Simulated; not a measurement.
# P2O5: one candidate structure, part 2 of 3

Where does P2O5 go from the start given, structure reported for this formula (Fdd2, No. 43)?

DFT PBE, scalar-relativistic, plane waves, PAW. Earlier steps stand in the parts before.

## (3) A loose first relaxation

input.yaml reads:

```yaml
crystal:
  lattice:
    - [0.0, 8.157, 2.6325]
    - [4.0575, 0.0, 2.6325]
    - [4.0575, 8.157, 0.0]
  atoms:
    - { symbol: P, position: [0.84417, 0.15583, 0.00537] }
    - { symbol: P, position: [0.15583, 0.84417, 0.99463] }
    - { symbol: P, position: [0.24463, 0.25537, 0.40583] }
    - { symbol: P, position: [0.25537, 0.24463, 0.09417] }
    - { symbol: O, position: [0.01308, 0.45512, 0.87488] }
    - { symbol: O, position: [0.45512, 0.01308, 0.65692] }
    - { symbol: O, position: [0.37512, 0.59308, 0.23692] }
    - { symbol: O, position: [0.59308, 0.37512, 0.79488] }
    - { symbol: O, position: [0.95859, 0.09261, 0.76823] }
    - { symbol: O, position: [0.09261, 0.95859, 0.18057] }
    - { symbol: O, position: [0.48177, 0.06943, 0.29141] }
    - { symbol: O, position: [0.06943, 0.48177, 0.15739] }
    - { symbol: O, position: [0.8566, 0.8566, 0.1434] }
    - { symbol: O, position: [0.1066, 0.1066, 0.3934] }
basis:
  ecutwfc: 420
kpoints:
  mp_grid: { grid: [4, 4, 4] }
hamiltonian:
  xc: pbe
scf:
  occupations: { method: gaussian, width: 0.1 }
  lower_state_search: "off"
output:
  forces: true
  stress: true
  eigenvalues: true
relax:
  adjacent_minimum: "off"
  f_tol: 0.04
  max_steps: 70
  cell: { stress_tol: 0.4 }
```

Run with:

```sh
$ dft run input.yaml --threads 1 --pin off --max-ram 2560MiB --backend cpu --events-out ev --progress --plain --runs-dir out
```

What it wrote:

```text
Warning: RAYON_NUM_THREADS=1 ignored (pool sized by the plan → 1); use --threads N
Engine: dft, x86_64-unknown-linux-gnu
Pseudopotentials: kind: paw
Pseudopotential: P, paw, valence charge 5, recommended cutoff 420 eV (normal), P.paw
Pseudopotential: O, paw, valence charge 6, recommended cutoff 420 eV (normal), O.paw
Functional definition: PBE
  parameter kappa = 0.804
  parameter beta = 0.06672455060314922
  exchange = pbe_x(kappa = kappa, mu = beta*pi^2/3)
  correlation = pbe_c(beta = beta)
Crystal: 14 atoms, lattice volume = 174.256 Å³
Basis set: ecut = 420 eV, 3411 PW (Γ), exchange–correlation on 120×72×128 points (8 copies of the dense FFT grid, shifted against one another)
Bands: 54, of which v1, the nominal top of the filled ones, is band 40 counted from 1 (39 counted from 0)
Symmetry: 4 space group operations
Space group: Fdd2 (ITA 43), of the structure as read, at distance tolerance 5.6e-5 Å
k-points: 18 of 64 (time reversal used)
Non-local potential: P, projectors of the file, l = 0: 2, l = 1: 2, l = 2: 2
Non-local potential: O, projectors of the file, l = 0: 2, l = 1: 2, l = 2: 1
PAW form: soft (Blöchl's): semilocal exchange-correlation on the pseudo side does not see the compensation charge
PAW one-centre angular grid: P, 110 points (default); XC on 64 Gauss nodes
PAW one-centre angular grid: O, 110 points (default); XC on 64 Gauss nodes
Initial density: superposition of atomic densities (neutral atoms: chi_scale 0, normalization atom), corrected by the library's trained network
Initial wavefunctions: pseudopotential atomic-orbital guess
Functional: x = pbe(κ = 0.804, μ = 0.2195149727645171), c = pbe(β = 0.06672455060314922)
SCF iter   1: F=—  HF=-8699.135697 eV  |F-HF|=—  |Δ(HF+E_count)|=         —  Δρ=3.27e-3  dr2=8.86e-3  ethr=1.77e-3  ⟨swp⟩=9.4  Hψ=5716  notcnv=0  defer=4
preconditioner: auto → Resta (q_TF=auto, 2.396 Å⁻¹)  ε∞=3.2  [insulator: Δε(μ)=5.770 eV  Ē_g=16.938 eV  σ=0.100 eV  W_gap=1.00  n_scr=42 (ndim 8)  ℏωp=25.2 eV  f_vac=0.137  D(μ)=0.00/eV (n_scr^D=0)  ε∞_Penn≈3.2]
SCF iter   2: F=—  HF=-8699.140059 eV  |F-HF|=—  |Δ(HF+E_count)|=   4.36e-3  Δρ=1.75e-3  dr2=2.12e-3  ethr=1.11e-5  ⟨swp⟩=2.0  Hψ=1797  notcnv=0  defer=13
SCF iter   3: F=—  HF=-8699.141347 eV  |F-HF|=—  |Δ(HF+E_count)|=   1.29e-3  Δρ=7.78e-4  dr2=5.05e-4  ethr=2.65e-6  ⟨swp⟩=3.0  Hψ=1465  notcnv=0  defer=13
SCF iter   4: F=—  HF=-8699.141821 eV  |F-HF|=—  |Δ(HF+E_count)|=   4.74e-4  Δρ=1.33e-4  dr2=2.15e-5  ethr=6.32e-7  ⟨swp⟩=2.9  Hψ=1628  notcnv=0  defer=13
SCF iter   5: F=—  HF=-8699.141706 eV  |F-HF|=—  |Δ(HF+E_count)|=   1.15e-4  Δρ=5.12e-5  dr2=4.55e-6  ethr=2.68e-8  ⟨swp⟩=2.0  Hψ=1335  notcnv=0  defer=13
SCF iter   6: F=—  HF=-8699.141712 eV  |F-HF|=—  |Δ(HF+E_count)|=   5.45e-6  Δρ=1.91e-5  dr2=4.81e-7  ethr=5.69e-9  ⟨swp⟩=2.0  Hψ=1348  notcnv=0  defer=13
SCF iter   7: F=-8699.141712 eV  HF=-8699.141712 eV  |F-HF|=2.59e-8  |Δ(HF+E_count)|=   2.70e-7  Δρ=6.87e-6  dr2=6.72e-8  ethr=1.25e-10  ⟨swp⟩=13.7  Hψ=5549  notcnv=0
SCF 1 converged in 7 iterations: F = -8699.141712 eV  dr2 = 6.72e-8
relax step   1: F+E_penalty+E_count = -8699.14171199 eV  Δ(F+E_penalty+E_count) = +0.000e0 eV  max|allowed force component| = 8.653e-1 eV/Å  Δτ_max = 0.0000 Å  P = +8.527 GPa  Ω = 174.256 Å³  (7 SCF iters, dr2 threshold 1.00e-7 eV, accepted)
Crystal: 14 atoms, lattice volume = 180.711 Å³
Basis set: ecut = 420 eV, 3531 PW (Γ), exchange–correlation on 120×72×128 points (8 copies of the dense FFT grid, shifted against one another)
Initial density: handed on by an earlier stage of this run
Initial wavefunctions: those handed on with the density
iter 1 solved again at ethr=9.88e-5 eV; its pass at ethr=3.10e-3 eV (dr2=7.90e-2 eV) is discarded
SCF iter   1: F=—  HF=-8699.291877 eV  |F-HF|=—  |Δ(HF+E_count)|=         —  Δρ=7.83e-3  dr2=7.72e-2  ethr=9.88e-5  ⟨swp⟩=2.0  Hψ=5459  notcnv=0
preconditioner: auto → Resta (q_TF=auto, 2.382 Å⁻¹)  ε∞=3.2  [insulator: Δε(μ)=5.457 eV  Ē_g=16.671 eV  σ=0.100 eV  W_gap=1.00  n_scr=42 (ndim 8)  ℏωp=24.7 eV  f_vac=0.156  D(μ)=0.00/eV (n_scr^D=0)  ε∞_Penn≈3.2]
SCF iter   2: F=—  HF=-8699.272529 eV  |F-HF|=—  |Δ(HF+E_count)|=   1.93e-2  Δρ=3.50e-3  dr2=9.20e-3  ethr=9.65e-5  ⟨swp⟩=2.0  Hψ=1451  notcnv=0
SCF iter   3: F=—  HF=-8699.271219 eV  |F-HF|=—  |Δ(HF+E_count)|=   1.31e-3  Δρ=1.57e-3  dr2=2.56e-3  ethr=1.15e-5  ⟨swp⟩=2.7  Hψ=1557  notcnv=0
SCF iter   4: F=—  HF=-8699.271133 eV  |F-HF|=—  |Δ(HF+E_count)|=   8.56e-5  Δρ=5.04e-4  dr2=3.37e-4  ethr=3.20e-6  ⟨swp⟩=3.0  Hψ=1684  notcnv=0
SCF iter   5: F=—  HF=-8699.270981 eV  |F-HF|=—  |Δ(HF+E_count)|=   1.52e-4  Δρ=1.47e-4  dr2=2.42e-5  ethr=4.22e-7  ⟨swp⟩=2.9  Hψ=1760  notcnv=0
SCF iter   6: F=-8699.271007 eV  HF=-8699.271005 eV  |F-HF|=1.53e-6  |Δ(HF+E_count)|=   2.44e-5  Δρ=2.41e-5  dr2=9.75e-7  ethr=1.75e-9  ⟨swp⟩=8.3  Hψ=5554  notcnv=0
SCF 2 converged in 6 iterations: F = -8699.271007 eV  dr2 = 9.75e-7
relax step   2: F+E_penalty+E_count = -8699.27100689 eV  Δ(F+E_penalty+E_count) = -1.293e-1 eV  max|allowed force component| = 5.549e-1 eV/Å  Δτ_max = 0.0298 Å  P = +4.217 GPa  Ω = 180.711 Å³  energy of the carried Pulay correction = -2.680e-2 eV  (6 SCF iters, dr2 threshold 1.40e-6 eV, accepted)
Crystal: 14 atoms, lattice volume = 184.933 Å³
Basis set: ecut = 420 eV, 3595 PW (Γ), exchange–correlation on 120×72×128 points (8 copies of the dense FFT grid, shifted against one another)
iter 1 solved again at ethr=6.00e-5 eV; its pass at ethr=3.10e-3 eV (dr2=4.80e-2 eV) is discarded
SCF iter   1: F=—  HF=-8699.327837 eV  |F-HF|=—  |Δ(HF+E_count)|=         —  Δρ=6.16e-3  dr2=4.80e-2  ethr=6.00e-5  ⟨swp⟩=1.9  Hψ=4831  notcnv=0
preconditioner: auto → Resta (q_TF=auto, 2.373 Å⁻¹)  ε∞=3.2  [insulator: Δε(μ)=5.157 eV  Ē_g=16.440 eV  σ=0.100 eV  W_gap=1.00  n_scr=42 (ndim 8)  ℏωp=24.4 eV  f_vac=0.159  D(μ)=0.00/eV (n_scr^D=0)  ε∞_Penn≈3.2]
SCF iter   2: F=—  HF=-8699.314814 eV  |F-HF|=—  |Δ(HF+E_count)|=   1.30e-2  Δρ=2.48e-3  dr2=5.79e-3  ethr=6.00e-5  ⟨swp⟩=2.0  Hψ=1603  notcnv=0
SCF iter   3: F=—  HF=-8699.313892 eV  |F-HF|=—  |Δ(HF+E_count)|=   9.22e-4  Δρ=1.11e-3  dr2=1.46e-3  ethr=7.24e-6  ⟨swp⟩=2.7  Hψ=1684  notcnv=0
SCF iter   4: F=—  HF=-8699.313806 eV  |F-HF|=—  |Δ(HF+E_count)|=   8.60e-5  Δρ=4.16e-4  dr2=2.28e-4  ethr=1.83e-6  ⟨swp⟩=3.0  Hψ=1780  notcnv=0
SCF iter   5: F=—  HF=-8699.313670 eV  |F-HF|=—  |Δ(HF+E_count)|=   1.36e-4  Δρ=1.10e-4  dr2=1.70e-5  ethr=2.84e-7  ⟨swp⟩=3.0  Hψ=1832  notcnv=0
SCF iter   6: F=-8699.313685 eV  HF=-8699.313684 eV  |F-HF|=1.18e-6  |Δ(HF+E_count)|=   1.36e-5  Δρ=2.15e-5  dr2=8.55e-7  ethr=1.75e-9  ⟨swp⟩=7.9  Hψ=5328  notcnv=0
SCF 3 converged in 6 iterations: F = -8699.313685 eV  dr2 = 8.55e-7
relax step   3: F+E_penalty+E_count = -8699.31368510 eV  Δ(F+E_penalty+E_count) = -4.268e-2 eV  max|allowed force component| = 3.926e-1 eV/Å  Δτ_max = 0.0176 Å  P = +0.408 GPa  Ω = 184.933 Å³  energy of the carried Pulay correction = -4.381e-2 eV  (6 SCF iters, dr2 threshold 1.40e-6 eV, accepted)
[... 11 lines left out ...]
relax step   4: F+E_penalty+E_count = -8699.17960203 eV  Δ(F+E_penalty+E_count) = +1.341e-1 eV  max|allowed force component| = 1.760e0 eV/Å  Δτ_max = 0.0805 Å  P = +1.057 GPa  Ω = 186.344 Å³  energy of the carried Pulay correction = -4.940e-2 eV  (7 SCF iters, dr2 threshold 1.40e-6 eV, rejected (line search))
[... 13 lines left out ...]
relax step   5: F+E_penalty+E_count = -8699.32830539 eV  Δ(F+E_penalty+E_count) = -1.462e-2 eV  max|allowed force component| = 1.095e-1 eV/Å  Δτ_max = 0.0252 Å  P = -0.084 GPa  Ω = 185.063 Å³  energy of the carried Pulay correction = -4.432e-2 eV  (9 SCF iters, accepted)
[... 10 lines left out ...]
relax step   6: F+E_penalty+E_count = -8699.32977793 eV  Δ(F+E_penalty+E_count) = -1.473e-3 eV  max|allowed force component| = 1.282e-2 eV/Å  Δτ_max = 0.0073 Å  P = -0.012 GPa  Ω = 185.126 Å³  energy of the carried Pulay correction = -4.457e-2 eV  (5 SCF iters, dr2 threshold 7.49e-7 eV, accepted)
[... 10 lines left out ...]
relax step   7: F+E_penalty+E_count = -8699.39533600 eV  Δ(F+E_penalty+E_count) = -6.556e-2 eV  max|allowed force component| = 1.463e-2 eV/Å  Δτ_max = 0.0000 Å  P = +0.600 GPa  Ω = 185.126 Å³  stress off target by 7.39e-1 GPa  SCF on the basis re-selected at this cell (its energy is not comparable with the rows above)  (6 SCF iters)
[... 12 lines left out ...]
relax step   8: F+E_penalty+E_count = -8699.39365144 eV  Δ(F+E_penalty+E_count) = +1.685e-3 eV  max|allowed force component| = 3.025e-2 eV/Å  Δτ_max = 0.0236 Å  P = +0.132 GPa  Ω = 187.644 Å³  energy of the carried Pulay correction = -1.043e-2 eV  (6 SCF iters, dr2 threshold 1.36e-6 eV, accepted)
iter 1 solved again at ethr=1.83e-7 eV; its pass at ethr=3.10e-3 eV (dr2=1.46e-4 eV) is discarded
SCF iter   1: F=—  HF=-8699.404100 eV  |F-HF|=—  |Δ(HF+E_count)|=         —  Δρ=1.77e-4  dr2=6.33e-6  ethr=1.83e-7  ⟨swp⟩=4.7  Hψ=8720  notcnv=0
preconditioner: auto → Resta (q_TF=auto, 2.367 Å⁻¹)  ε∞=3.2  [insulator: Δε(μ)=5.217 eV  Ē_g=16.348 eV  σ=0.100 eV  W_gap=1.00  n_scr=42 (ndim 8)  ℏωp=24.2 eV  f_vac=0.163  D(μ)=0.00/eV (n_scr^D=0)  ε∞_Penn≈3.2]
SCF iter   2: F=—  HF=-8699.404542 eV  |F-HF|=—  |Δ(HF+E_count)|=   4.42e-4  Δρ=8.66e-5  dr2=1.66e-6  ethr=7.91e-9  ⟨swp⟩=2.4  Hψ=1758  notcnv=0
SCF iter   3: F=—  HF=-8699.404727 eV  |F-HF|=—  |Δ(HF+E_count)|=   1.85e-4  Δρ=2.41e-5  dr2=2.64e-7  ethr=2.07e-9  ⟨swp⟩=2.0  Hψ=1435  notcnv=0
SCF iter   4: F=—  HF=-8699.404737 eV  |F-HF|=—  |Δ(HF+E_count)|=   1.01e-5  Δρ=3.94e-6  dr2=2.67e-8  ethr=3.30e-10  ⟨swp⟩=2.0  Hψ=1596  notcnv=0
SCF iter   5: F=-8699.404737 eV  HF=-8699.404737 eV  |F-HF|=1.99e-8  |Δ(HF+E_count)|=   8.95e-9  Δρ=1.61e-6  dr2=5.54e-9  ethr=1.12e-11  ⟨swp⟩=8.9  Hψ=4539  notcnv=0
SCF 9 converged in 5 iterations: F = -8699.404737 eV  dr2 = 5.54e-9
relax step   9: F+E_penalty+E_count = -8699.40473709 eV  Δ(F+E_penalty+E_count) = -1.109e-2 eV  max|allowed force component| = 3.048e-2 eV/Å  Δτ_max = 0.0000 Å  P = +0.175 GPa  Ω = 187.644 Å³  stress off target by 2.86e-1 GPa  SCF on the basis re-selected at this cell (its energy is not comparable with the rows above)  (5 SCF iters)
basis re-selected at this cell: Δ(F+E_penalty+E_count) = -1.109e-2 eV, ΔP = +0.042 GPa vs the last step (what re-selecting the basis moved, of the pressure what is left beyond the Pulay correction that the steps carried, after the strain that the cell walked since its last selection, with what the two solves' SCF thresholds leave and, on support functions, any second-order correction that the steps lacked; it is no measure of the basis error at this ecutwfc). This SCF's stress stands 2.86e-1 GPa from its target on what of the cell is left free (relax.cell.stress_tol is 4.00e-1 GPa) and its largest allowed force component is 3.05e-2 eV/Å (relax.f_tol is 4.00e-2 eV/Å): within both
SCF converged after 5 iterations
Free energy (F): -8699.404737 eV
Harris-Foulkes:  -8699.404737 eV  (|F-HF|=1.99e-8)
Internal energy: -8699.404737 eV  (E = F + TS)
E sigma→0 (E₀):  -8699.404737 eV
Fermi energy:    4.189884 eV
--- Per-component energies (eV) ---
  E_band       = -471.709787
  E_kinetic    = 2080.514941
  E_local      = -5468.744477  (includes V_loc(G=0)·N_el)
  E_nonlocal   = 601.318515
  E_hartree    = 1949.517172
  E_xc         = -989.352576
  E_vxc        = -1191.666742  (∫ρ·V_xc dr)
  E_paw        = -3861.552287  (= ΣΔE_a)
  E_vpaw       = -392.193313  (= ΣTr[D̂ρ^β])
  E_aug_tail   = 0.025000  (compensation charges beyond the density's cutoff)
  E_ewald      = -3011.131024
  E_smearing   = -0.000000  (= −TS)
  E_closure    = -0.000000  (closes the sum)
  Σ components = -8699.404737   (vs F -8699.404737, Δ=0.00e0)
--- Forces (eV/Å), atoms counted from 1 ---
  atom   1  P     -0.01099541    -0.00989977    -0.00545834
  atom   2  P      0.01099541     0.00989977    -0.00545834
  atom   3  P     -0.01099541     0.00989977    -0.00545834
  atom   4  P      0.01099541    -0.00989977    -0.00545834
  atom   5  O      0.00244359     0.00193106    -0.00893943
  atom   6  O     -0.00244359    -0.00193106    -0.00893943
  atom   7  O      0.00244359    -0.00193106    -0.00893943
  atom   8  O     -0.00244359     0.00193106    -0.00893943
  atom   9  O      0.00069469     0.01313847    -0.00083866
  atom  10  O     -0.00069469    -0.01313847    -0.00083866
  atom  11  O      0.00069469    -0.01313847    -0.00083866
  atom  12  O     -0.00069469     0.01313847    -0.00083866
  atom  13  O      0.00000000     0.00000000     0.03048204
  atom  14  O      0.00000000     0.00000000     0.03048204
  max |Σ_I F_I| component: 1.83e-5 eV/Å
--- Stress (GPa, compression-positive) ---
        0.086870       0.000000       0.000000
        0.000000       0.151143       0.000000
        0.000000       0.000000       0.285978
  P = ⅓ Tr σ = 0.1747 GPa (1.747 kbar)
--- Band table (eV; the first three rows and the last of 18) ---
  k-point 0: bands = ["-20.3603", "-19.6519", "-18.9234", "-17.6147", "-17.6051", "-17.5332", "-16.0730", "-15.6934", "-15.6328", "-15.6250", "-10.8670", "-9.2340", "-7.1814", "-5.9256", "-5.7554", "-5.4852", "-3.9394", "-3.7727", "-3.3050", "-2.2982", "-2.2964", "-2.2106", "-2.0412", "-2.0290", "-1.5764", "-1.3949", "-0.7354", "-0.4267", "-0.1773", "-0.1353", "-0.0342", "0.3989", "1.0291", "1.0292", "1.1236", "1.2359", "1.2760", "1.4333", "1.4387", "1.5811", "6.7986", "8.7626", "8.8201", "9.2342", "9.6167", "10.1087", "10.3811", "10.6547", "10.7104", "10.9671", "11.6003", "11.7872", "11.8694", "12.2342"]
  k-point 1: bands = ["-20.2596", "-19.6032", "-18.9770", "-17.8607", "-17.6088", "-17.5497", "-15.9715", "-15.7009", "-15.6688", "-15.6348", "-10.6031", "-9.0369", "-7.5028", "-6.0757", "-5.6046", "-5.4143", "-3.7315", "-3.5912", "-3.2834", "-2.6003", "-2.4248", "-2.2478", "-1.9449", "-1.8111", "-1.6215", "-1.4031", "-0.7704", "-0.5938", "-0.4383", "-0.3253", "-0.1646", "0.2952", "1.0748", "1.1051", "1.1887", "1.2352", "1.2788", "1.3921", "1.4590", "1.5062", "7.3472", "8.8869", "9.3754", "9.5184", "9.8194", "10.0866", "10.4226", "10.4921", "10.7999", "11.0125", "11.3028", "11.7929", "11.9869", "12.1688"]
  k-point 2: bands = ["-20.1474", "-19.4934", "-19.1192", "-18.0666", "-17.6096", "-17.5587", "-15.9141", "-15.7207", "-15.6710", "-15.6542", "-10.3371", "-8.6274", "-8.0271", "-6.1753", "-5.5311", "-5.3022", "-3.4367", "-3.4277", "-3.1529", "-2.8972", "-2.5950", "-2.3313", "-2.0221", "-1.7906", "-1.5593", "-1.2218", "-0.9415", "-0.7727", "-0.6123", "-0.4031", "-0.3521", "0.2191", "1.0106", "1.1596", "1.2011", "1.2353", "1.3367", "1.3961", "1.4777", "1.5197", "7.7804", "9.3416", "9.5641", "9.7912", "9.9731", "10.3051", "10.4082", "10.6484", "10.9485", "11.0112", "11.1608", "11.7428", "11.8023", "12.2103"]
  k-point 17: bands = ["-19.6920", "-19.6920", "-18.8613", "-18.8613", "-17.5755", "-17.5755", "-15.7528", "-15.7528", "-15.6763", "-15.6763", "-9.1726", "-9.1726", "-7.4811", "-7.4811", "-5.1413", "-5.1413", "-3.4049", "-3.4049", "-2.9379", "-2.9379", "-2.6034", "-2.6034", "-2.2826", "-2.2826", "-1.3056", "-1.3056", "-0.8050", "-0.8050", "-0.4904", "-0.4904", "-0.3054", "-0.3054", "0.9730", "0.9730", "1.3714", "1.3714", "1.3945", "1.3945", "1.5319", "1.5319", "8.8690", "8.8690", "10.0020", "10.0020", "10.1566", "10.1566", "10.9020", "10.9020", "11.0478", "11.0478", "11.6301", "11.6301", "11.8775", "11.8775"]
--- Relaxed structure (7 steps of the walk, 6 accepted, 2 SCFs on fresh bases) ---
  F+E_penalty+E_count = -8699.40473709 eV   max|allowed force component| = 3.048e-2 eV/Å   (the final SCF, on the basis selected at the relaxed cell)
  cell:  # Å, volume = 187.6442 Å³
    - [2.543520854071168e-17, 8.298010799557208, 2.7565097449283464]
    - [4.1017719607684375, 2.6015805335881833e-33, 2.7565097449283464]
    - [4.1017719607684375, 8.298010799557208, 3.9203555044230804e-17]
  atoms:
    - { symbol: P, position: [0.8498122718442996, 0.15512142939051554, -0.001964316142149314] }
    - { symbol: P, position: [0.15512142939051587, 0.8498122718442993, 0.9970306149073341] }
    - { symbol: P, position: [0.2519643161421493, 0.25296938509266576, 0.4001877281557004] }
    - { symbol: P, position: [0.2529693850926658, 0.25196431614214926, 0.09487857060948446] }
    - { symbol: O, position: [0.0024239546872571183, 0.4493126414939791, 0.8806309794939136] }
    - { symbol: O, position: [0.44931264149397887, 0.0024239546872573403, 0.6676324243248499] }
    - { symbol: O, position: [0.36936902050608655, 0.5823675756751497, 0.2475760453127428] }
    - { symbol: O, position: [0.5823675756751501, 0.3693690205060862, 0.800687358506021] }
    - { symbol: O, position: [0.9723794039802272, 0.08493057824418532, 0.7575961462586074] }
    - { symbol: O, position: [0.0849305782441856, 0.9723794039802269, 0.1850938715169801] }
    - { symbol: O, position: [0.4924038537413929, 0.06490612848301996, 0.2776205960197728] }
    - { symbol: O, position: [0.06490612848301996, 0.4924038537413929, 0.16506942175581435] }
    - { symbol: O, position: [0.862019720359536, 0.862019720359536, 0.137980279640464] }
    - { symbol: O, position: [0.11201972035953585, 0.11201972035953596, 0.3879802796404641] }
```

Wall time 77 s (1 thread of INTEL XEON PLATINUM 8581C at 2.30GHz (Emerald Rapids), shared host); peak memory 0.55 GiB.

The steps of the relaxation:

| step | energy from step 1 (eV/cell) | largest force component (eV/Å) | pressure (GPa) | volume (Å³) |
| --- | --- | --- | --- | --- |
| 1 | 0.0000 | 0.8653 | 8.53 | 174.26 |
| 2 | -0.1293 | 0.5549 | 4.22 | 180.71 |
| 3 | -0.1720 | 0.3926 | 0.41 | 184.93 |
| 4 | -0.0379 | 1.7600 | 1.06 | 186.34 |
| 5 | -0.1866 | 0.1095 | -0.08 | 185.06 |
| 6 | -0.1881 | 0.0128 | -0.01 | 185.13 |
| 7 | -0.2536 | 0.0146 | 0.60 | 185.13 |
| 8 | -0.2519 | 0.0302 | 0.13 | 187.64 |
| 9 | -0.2630 | 0.0305 | 0.17 | 187.64 |

Step 1 is the start. Steps 7, 9 each repeat the geometry before them on a plane-wave basis chosen anew, so the energy can jump there without any move. Step 4 was tried and not accepted.

|  | before | after | change |
| --- | --- | --- | --- |
| a (Å) | 8.571 | 8.744 | +2.0 % |
| b (Å) | 4.837 | 4.942 | +2.2 % |
| c (Å) | 9.110 | 9.256 | +1.6 % |
| α (°) | 68.06 | 68.42 | +0.5 % |
| β (°) | 31.56 | 31.71 | +0.5 % |
| γ (°) | 80.38 | 79.87 | -0.6 % |
| volume (Å³/atom) | 12.45 | 13.40 | +7.7 % |
| shortest distance (Å) | 1.444 | 1.459 | +1.0 % |
| space group (0.01 Å) | Fdd2 | Fdd2 | same |

Forces and stress were held to the start's 4 operations: a distortion of lower symmetry was not tested.

(Continued in part 3 of 3.)
